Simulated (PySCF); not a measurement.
**SVWN5/STO-6G run of [SiF3]− (SMILES F[Si-](F)F)**

Aim: the vertical ionisation energy of [SiF3]− at SVWN5/STO-6G, from 2 runs. Input form: a Python script.

The calculation is run with PySCF 2.14.0.

**1. The structure to begin with**

[SiF3]− has 4 atoms, charge -1, and is taken as a singlet. As SMILES, `F[Si-](F)F`. Geometry: relaxed at GFN2-xTB.

Bond lengths: Si1–F2 1.693 Å, Si1–F3 1.696 Å, Si1–F4 1.697 Å. Angles: F2–Si1–F3 93.7°, F2–Si1–F4 93.6°, F3–Si1–F4 93.7°.

**2. The energy at SVWN5/STO-6G**

input.py reads:

```python
from pyscf import gto, dft

mol = gto.Mole()
mol.atom = [
    ('Si', (-0.004470, 0.005770, 0.685050)),
    ('F', (1.428310, -0.030960, -0.216950)),
    ('F', (-0.687310, 1.250250, -0.242810)),
    ('F', (-0.736530, -1.225060, -0.225300)),
]
mol.max_memory = 1860
mol.basis = 'sto-6g'
mol.charge = -1
mol.spin = 0
mol.verbose = 3
mol.build()

calc0 = dft.RKS(mol, xc='svwn')
calc0.conv_tol = 1e-10
calc0.grids.level = 5
calc0.kernel()
if not calc0.converged:
    calc0 = calc0.newton().run(calc0.mo_coeff, calc0.mo_occ)

e_final = calc0.e_tot
print('E(%s) = %.9f' % ('SVWN5', e_final))
```

On the command line:

```bash
$ OMP_NUM_THREADS=1 python input.py
```

The program printed:

```text
converged SCF energy = -583.125787293567
E(SVWN5) = -583.125787294
```

It took 2.8 s on 1 thread of Arm Neoverse V1, shared host; peak memory 0.15 GiB.

**3. Doublet neutral SiF3, same level**

start.xyz reads:

```xyz
4
F3Si
Si    -0.004470     0.005770     0.685050
F      1.428310    -0.030960    -0.216950
F     -0.687310     1.250250    -0.242810
F     -0.736530    -1.225060    -0.225300
```

job.py reads:

```python
from pyscf import gto, dft

molecule = gto.Mole()
molecule.atom = 'start.xyz'
molecule.charge = 0
molecule.spin = 1
molecule.verbose = 4
molecule.basis = 'sto-6g'
molecule.max_memory = 1860
molecule.build()

mf = dft.UKS(molecule)
mf.xc = 'svwn'
mf.grids.level = 5
mf.conv_tol = 1e-10
mf.kernel()
if not mf.converged:
    mf = mf.newton().run(mf.mo_coeff, mf.mo_occ)

e_final = mf.e_tot
print(f'total energy: {e_final:.8f} hartree')
```

On the command line:

```bash
$ OMP_NUM_THREADS=1 python job.py
```

The program printed:

```text
PySCF version 2.14.0

[INPUT] num. atoms = 4
[INPUT] num. electrons = 41
[INPUT] charge = 0
[INPUT] spin (= nelec alpha-beta = 2S) = 1
[INPUT] symmetry False subgroup None
[INPUT] Mole.unit = angstrom
[INPUT] Symbol           X                Y                Z      unit          X                Y                Z       unit  Magmom
[INPUT]  1 Si    -0.004470000000   0.005770000000   0.685050000000 AA   -0.008447075777   0.010903719739   1.294556881633 Bohr   0.0
[INPUT]  2 F      1.428310000000  -0.030960000000  -0.216950000000 AA    2.699114720978  -0.058505920817  -0.409976082724 Bohr   0.0
[INPUT]  3 F     -0.687310000000   1.250250000000  -0.242810000000 AA   -1.298827662675   2.362630087237  -0.458844400306 Bohr   0.0
[INPUT]  4 F     -0.736530000000  -1.225060000000  -0.225300000000 AA   -1.391839982526  -2.315027886160  -0.425755295865 Bohr   0.0

nuclear repulsion = 169.961164030421
number of shells = 14
number of NR pGTOs = 144
number of NR cGTOs = 24
basis = sto-6g
ecp = {}

******** <class 'pyscf.dft.uks.UKS'> ********
method = UKS
initial guess = minao
damping factor = 0
level_shift factor = 0
DIIS = <class 'pyscf.scf.diis.CDIIS'>
diis_start_cycle = 1
diis_space = 8
diis_damp = 0
SCF conv_tol = 1e-10
SCF conv_tol_grad = None
SCF max_cycles = 50
direct_scf = True
direct_scf_tol = 1e-13
number electrons alpha = 21  beta = 20
XC library pyscf.dft.libxc version 7.0.0
    S. Lehtola, C. Steigemann, M. J.T. Oliveira, and M. A.L. Marques.,  SoftwareX 7, 1–5 (2018)
XC functionals = svwn
    P. A. M. Dirac.,  Math. Proc. Cambridge Philos. Soc. 26, 376 (1930)
    F. Bloch.,  Z. Phys. 57, 545 (1929)
    S. H. Vosko, L. Wilk, and M. Nusair.,  Can. J. Phys. 58, 1200 (1980)
radial grids:
    Treutler-Ahlrichs [JCP 102, 346 (1995); DOI:10.1063/1.469408] (M4) radial grids

becke partition: Becke, JCP 88, 2547 (1988); DOI:10.1063/1.454033
pruning grids: <function nwchem_prune>
grids dens level: 5
symmetrized grids: False
atomic radii adjust function: <function treutler_atomic_radii_adjust>
small_rho_cutoff = 0
Set gradient conv threshold to 1e-05
tot grids = 175192
init E= -583.368366966125
[... the frontier-level lines of each cycle are left out ...]

cycle= 1 E= -582.966261785392  delta_E= 0.402  |g|= 0.524  |ddm|=  1.8
cycle= 2 E= -582.213673089884  delta_E= 0.753  |g|= 1.09  |ddm|= 2.49
cycle= 3 E= -583.241448634184  delta_E= -1.03  |g|= 0.0747  |ddm|= 1.65
cycle= 4 E= -583.224636765228  delta_E= 0.0168  |g|= 0.155  |ddm|= 0.407
cycle= 5 E= -583.245437055562  delta_E= -0.0208  |g|= 0.0247  |ddm|= 0.317
cycle= 6 E= -583.245686976969  delta_E= -0.00025  |g|= 0.018  |ddm|= 0.0768
cycle= 7 E= -583.245972445062  delta_E= -0.000285  |g|= 0.00148  |ddm|= 0.035
cycle= 8 E= -583.245974259257  delta_E= -1.81e-06  |g|= 0.000199  |ddm|= 0.00285
cycle= 9 E= -583.245974296294  delta_E= -3.7e-08  |g|= 2.79e-05  |ddm|= 0.00045
cycle= 10 E= -583.245974297039  delta_E= -7.44e-10  |g|= 1.78e-06  |ddm|= 5.84e-05
cycle= 11 E= -583.245974297042  delta_E= -3.64e-12  |g|= 1.42e-07  |ddm|= 4.44e-06
Extra cycle  E= -583.245974297042  delta_E= -3.41e-13  |g|= 4.62e-07  |ddm|= 1.23e-06
converged SCF energy = -583.245974297042  <S^2> = 0.75060026  2S+1 = 2.0006002
total energy: -583.24597430 hartree
```

It took 4.5 s on 1 thread of Arm Neoverse V1, shared host; peak memory 0.15 GiB.

**4. What came out**

At SVWN5/STO-6G:

```
                                                              quantity          value
                                         singlet [SiF3]−: total energy  -583.12579 Eh
                                          singlet [SiF3]−: HOMO energy        8.04 eV
                                          singlet [SiF3]−: LUMO energy       15.54 eV
singlet [SiF3]−: HOMO–LUMO gap (to an unbound level, set by the basis)        7.50 eV
                                    doublet neutral SiF3: total energy  -583.24597 Eh
                                   doublet neutral SiF3: dipole moment         1.26 D
              doublet neutral SiF3: HOMO energy (highest over α and β)       -2.25 eV
               doublet neutral SiF3: LUMO energy (lowest over α and β)       -1.47 eV
                                            doublet neutral SiF3: ⟨S²⟩          0.751
                   vertical ionisation energy (to the doublet neutral)      -3.270 eV
```

What this shows: The species is unbound against losing an electron at this level, by 3.27 eV (−316 kJ/mol); missing correlation or diffuse functions can give that sign where the real anion is bound. In a minimal basis such a difference can be off by several eV, whatever the method. Mulliken charges (singlet [SiF3]−) run from -0.35 on F4 to +0.06 on Si1. 
